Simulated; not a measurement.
**C4H8Si: inputs that go wrong**

3 inputs were typed for C4H8Si. Each is run as it stands; the log then has to tell whether the result can be used.

Computed with an electronic-structure code, Gaussian basis. Level: the settings change from run to run.

## 1. The relaxed structure

The geometry comes from an earlier relaxation with PBE0-D4 in a triple-zeta def2 set; it is a stationary point, not always the lowest conformer.

SMILES `CC#CC[SiH3]`, 13 atoms, charge 0, spin multiplicity 1.

Atoms are counted from 1 here; the program's logs count them from 0.

Bond lengths: C1–C2 1.451 Å, C1–H6 1.093 Å, C1–H7 1.093 Å, C1–H8 1.093 Å, C2–C3 1.203 Å, C3–C4 1.447 Å, C4–Si5 1.890 Å, C4–H9 1.095 Å, C4–H10 1.095 Å, Si5–H11 1.485 Å, Si5–H12 1.485 Å, Si5–H13 1.489 Å. Angles: C2–C1–H6 111.0°, C2–C1–H7 111.0°, C2–C1–H8 111.2°, H6–C1–H7 107.8°, H6–C1–H8 107.8°, H7–C1–H8 107.8°, C1–C2–C3 179.3°, C2–C3–C4 177.2°, C3–C4–Si5 110.5°, C3–C4–H9 111.0°, C3–C4–H10 111.0°, Si5–C4–H9 108.7°, Si5–C4–H10 108.7°, H9–C4–H10 106.8°, C4–Si5–H11 109.8°, C4–Si5–H12 109.8°, C4–Si5–H13 109.7°, H11–Si5–H12 109.4° and more.

## 2. Attempt 1

in.yaml reads:

```yaml
crystal:
  periodic: [false, false, false]
  atoms:
    - {symbol: C, position_ang: [-2.698696, 0.332093, 0.587157]}
    - {symbol: C, position_ang: [-1.259764, 0.432572, 0.432843]}
    - {symbol: C, position_ang: [-0.066503, 0.529255, 0.312484]}
    - {symbol: C, position_ang: [1.368745, 0.584220, 0.132919]}
    - {symbol: Si, position_ang: [1.975873, -0.933428, -0.816028]}
    - {symbol: H, position_ang: [-3.201571, 1.196557, 0.146122]}
    - {symbol: H, position_ang: [-2.977243, 0.287113, 1.643126]}
    - {symbol: H, position_ang: [-3.087308, -0.565879, 0.099948]}
    - {symbol: H, position_ang: [1.660692, 1.483970, -0.419165]}
    - {symbol: H, position_ang: [1.883554, 0.623925, 1.098827]}
    - {symbol: H, position_ang: [1.331130, -0.981389, -2.152633]}
    - {symbol: H, position_ang: [1.638920, -2.166371, -0.060500]}
    - {symbol: H, position_ang: [3.452570, -0.857540, -0.990298]}
basis:
  gaussian: {orbitals: cc-pVTZ-PP, fitting: {mean_field: cc-pVTZ-jkfit}}
total_charge: 1
magnetization: {spin_polarized: true, initial_magnetization: 1}
hamiltonian: {xc: {name: wB97}}
```

Run with:

```console
$ dft run in.yaml --threads 4 --pin off --events-out ev --progress --plain --max-ram 10444MiB
```

Standard output:

```text
Functional definition: wB97
  name "wB97"
  cite "Chai & Head-Gordon, J. Chem. Phys. 128, 084106 (2008) doi:10.1063/1.2834918"
  cite "Becke, J. Chem. Phys. 107, 8554 (1997) doi:10.1063/1.475007"
  parameter omega = 0.4/bohr
  parameter cx1 = 1.13116
  parameter cx2 = -2.74915
  parameter cx3 = 12.0900
  parameter cx4 = -5.71642
  parameter css1 = -2.55352
  parameter css2 = 11.8926
  parameter css3 = -26.9452
  parameter css4 = 17.0927
  parameter cos1 = 3.99051
  parameter cos2 = -17.0066
  parameter cos3 = 1.07292
  parameter cos4 = 8.88211
  # The coefficients of nought are those of the uniform gas.
  exchange = spin_sum(e_x_unif_sr(omega)*poly(b97_u_x, 1, cx1, cx2, cx3, cx4)) + exact_x_lr(omega)
  correlation = spin_sum(e_c_pw_same_spin*poly(b97_u_same, 1, css1, css2, css3, css4))
      + integral(e_c_pw_opposite_spin*poly(b97_u_opposite, 1, cos1, cos2, cos3, cos4))
Error: <dir> the basis set cc-pVTZ-PP has no functions for C
```

Run time: 0.1 s. Hardware: 4 threads of Arm Neoverse V1, shared host.

**Diagnosis.** Refused before any calculation. The basis set is misnamed or doesn't suit the job. It also asks for charge 1 and multiplicity 2, another species or state than the molecule above. To mend it, name an orbital basis set that the library holds for every element here, and set charge and spin to those of the species named.

## 3. Attempt 2

in.yaml reads:

```yaml
crystal:
  periodic: [false, false, false]
  atoms:
    - {symbol: C, position_ang: [-1.619218, 0.232465, 0.411010]}
    - {symbol: C, position_ang: [-0.755859, 0.302801, 0.302990]}
    - {symbol: C, position_ang: [-0.046552, 0.370479, 0.218739]}
    - {symbol: C, position_ang: [0.958122, 0.350532, 0.093043]}
    - {symbol: Si, position_ang: [1.383111, -0.653400, -0.489617]}
    - {symbol: H, position_ang: [-1.920942, 0.717934, 0.102286]}
    - {symbol: H, position_ang: [-2.084070, 0.200979, 0.985876]}
    - {symbol: H, position_ang: [-1.852385, -0.396115, 0.069964]}
    - {symbol: H, position_ang: [1.162485, 1.038779, -0.251499]}
    - {symbol: H, position_ang: [1.318488, 0.436748, 0.769179]}
    - {symbol: H, position_ang: [0.931791, -0.588833, -1.291580]}
    - {symbol: H, position_ang: [1.147244, -1.299822, -0.036300]}
    - {symbol: H, position_ang: [2.071542, -0.600278, -0.594179]}
basis:
  gaussian: {orbitals: def2-SVPD, point_charges: [{charge: 1.00, position_ang: [6.421, 0.466, -0.315]}]}
hamiltonian: {xc: {name: BLYP}, dispersion: d4}
```

Launched as before.

Standard output, shortened:

```text
Functional definition: BLYP
  name "BLYP"
  cite "Becke, Phys. Rev. A 38, 3098 (1988) doi:10.1103/PhysRevA.38.3098"
  cite "Lee, Yang & Parr, Phys. Rev. B 37, 785 (1988) doi:10.1103/PhysRevB.37.785"
[...]
1416 factors; their error is unknown
[...]
a density is far from that of the atoms, so the factors are made again for it
1729 factors; integrals over basis functions are off by at most 2.7e-4 eV
mean field -11994.88227442 eV, -440.8037931617 hartree, gradient 1.4e-5 eV, S^2 0.000000; 0 other end points of the search recorded, 0 dependent functions left out
reference -11994.88267153 eV, -440.8038077552 hartree; 23, 23 occupied and 145, 145 virtual orbitals, 1729 factors
Total energy: -11995.55038326 eV, -440.8283457088 hartree
```

It took 4.2 s on 4 threads of Arm Neoverse V1, shared host; peak memory 0.34 GiB.

**Diagnosis.** The run converged, but a converged run isn't a right one. The geometry is squeezed well below its size. The shortest distance is 0.65 Å (C1–H6), against 1.09 Å in the relaxed molecule. Its energy is no property of the relaxed molecule. Fix: use the relaxed coordinates, and remove the point charge.

## 4. Attempt 3

in.yaml reads:

```yaml
crystal:
  periodic: [false, false, false]
  atoms:
    - {symbol: C, position_ang: [-1.620107, 0.197156, 0.326717]}
    - {symbol: C, position_ang: [-0.902349, 0.216309, 0.190160]}
    - {symbol: C, position_ang: [-0.059615, 0.424462, 0.192477]}
    - {symbol: C, position_ang: [0.810611, 0.379896, 0.067201]}
    - {symbol: Si, position_ang: [1.245175, -0.579539, -0.536872]}
    - {symbol: H, position_ang: [-2.216267, 0.755959, 0.072851]}
    - {symbol: H, position_ang: [-1.811795, 0.217174, 0.924643]}
    - {symbol: H, position_ang: [-2.180035, -0.336825, 0.056938]}
    - {symbol: H, position_ang: [1.247720, 0.857473, -0.295131]}
    - {symbol: H, position_ang: [1.299503, 0.370307, 0.754918]}
    - {symbol: H, position_ang: [0.796807, -0.620002, -1.318120]}
    - {symbol: H, position_ang: [1.032316, -1.270551, -0.040353]}
    - {symbol: H, position_ang: [2.437167, -0.604130, -0.672408]}
basis:
  gaussian: {orbitals: x2c-TZVPPall}
magnetization: {spin_polarized: true, initial_magnetization: 2}
hamiltonian: {xc: {name: PBE0}, dispersion: d3bj}
scf: {lower_state_search: off}
output: {forces: true}
```

Launched as before.

Standard output, shortened:

```text
Functional definition: PBE0
  name "PBE0"
  cite "Adamo & Barone, J. Chem. Phys. 110, 6158 (1999) doi:10.1063/1.478522"
  cite "Perdew, Burke & Ernzerhof, Phys. Rev. Lett. 77, 3865 (1996) doi:10.1103/PhysRevLett.77.3865"
  parent pbe
[...]
1494 factors; their error is unknown
[...]
mean field -12030.38439527 eV, -442.1084720388 hartree, gradient 1.7e-6 eV, S^2 2.003500; 0 other end points of the search recorded, 0 dependent functions left out
[...]
reference -12030.38443137 eV, -442.1084733654 hartree; 24, 22 occupied and 254, 256 virtual orbitals, 1494 factors
Total energy: -12030.65792951 eV, -442.1185242365 hartree
Relativity: scalar
Atom 0 at    -1.620107     0.197156     0.326717 Å, force  -194.964160    -8.309391    -9.719013 eV/Å
Atom 1 at    -0.902349     0.216309     0.190160 Å, force   136.973878   -12.341979   -41.066790 eV/Å
[...]
Atom 5 at    -2.216267     0.755959     0.072851 Å, force   -11.279718    11.928313    -6.158121 eV/Å
Atom 6 at    -1.811795     0.217174     0.924643 Å, force   -21.712030     0.937062    67.349080 eV/Å
Atom 7 at    -2.180035    -0.336825     0.056938 Å, force   -14.408883   -13.904420    -6.825250 eV/Å
Atom 8 at     1.247720     0.857473    -0.295131 Å, force    18.976208    22.987577   -18.161748 eV/Å
Atom 9 at     1.299503     0.370307     0.754918 Å, force    10.431408    -1.131100    15.387744 eV/Å
Atom 10 at     0.796807    -0.620002    -1.318120 Å, force   -21.931434    -2.712841   -40.320633 eV/Å
Atom 11 at     1.032316    -1.270551    -0.040353 Å, force   -11.959773   -41.470131    28.007919 eV/Å
Atom 12 at     2.437167    -0.604130    -0.672408 Å, force    10.246748    -0.011425    -1.351478 eV/Å
Dipole moment:     0.098716    -0.063450    -0.093823 e Å
Checks for a lower state left out: stability, starts, cluster_reference, orbital_swaps, neighbouring_geometries, increment
```

It took 9 s on 4 threads of Arm Neoverse V1, shared host; peak memory 0.99 GiB.

What is wrong: It ended without an error, which proves nothing about the input. The geometry is squeezed well below its size. The shortest distance is 0.63 Å (C1–H7), against 1.09 Å in the relaxed molecule. It also asks for charge 0 and multiplicity 3, another species or state than the molecule above. Its coordinates are also moved off the relaxed structure. Its energy is no property of the relaxed molecule. Fix: use the relaxed coordinates, and set charge and spin to those of the species named.

## 5. Summary

```
attempt              level      ended                                              cause   time
      1    wB97/cc-pVTZ-PP    refused  the basis set is misnamed or doesn't suit the job  0.1 s
      2     BLYP/def2-SVPD  converged       the geometry is squeezed well below its size  4.2 s
      3  PBE0/x2c-TZVPPall  converged       the geometry is squeezed well below its size    9 s
```

**Reading.** 1 refused, 2 converged. A refusal costs next to no computing time. The dangerous case is the input that converges on a wrong geometry, charge, spin, basis or grid: often only a look at the input shows it.
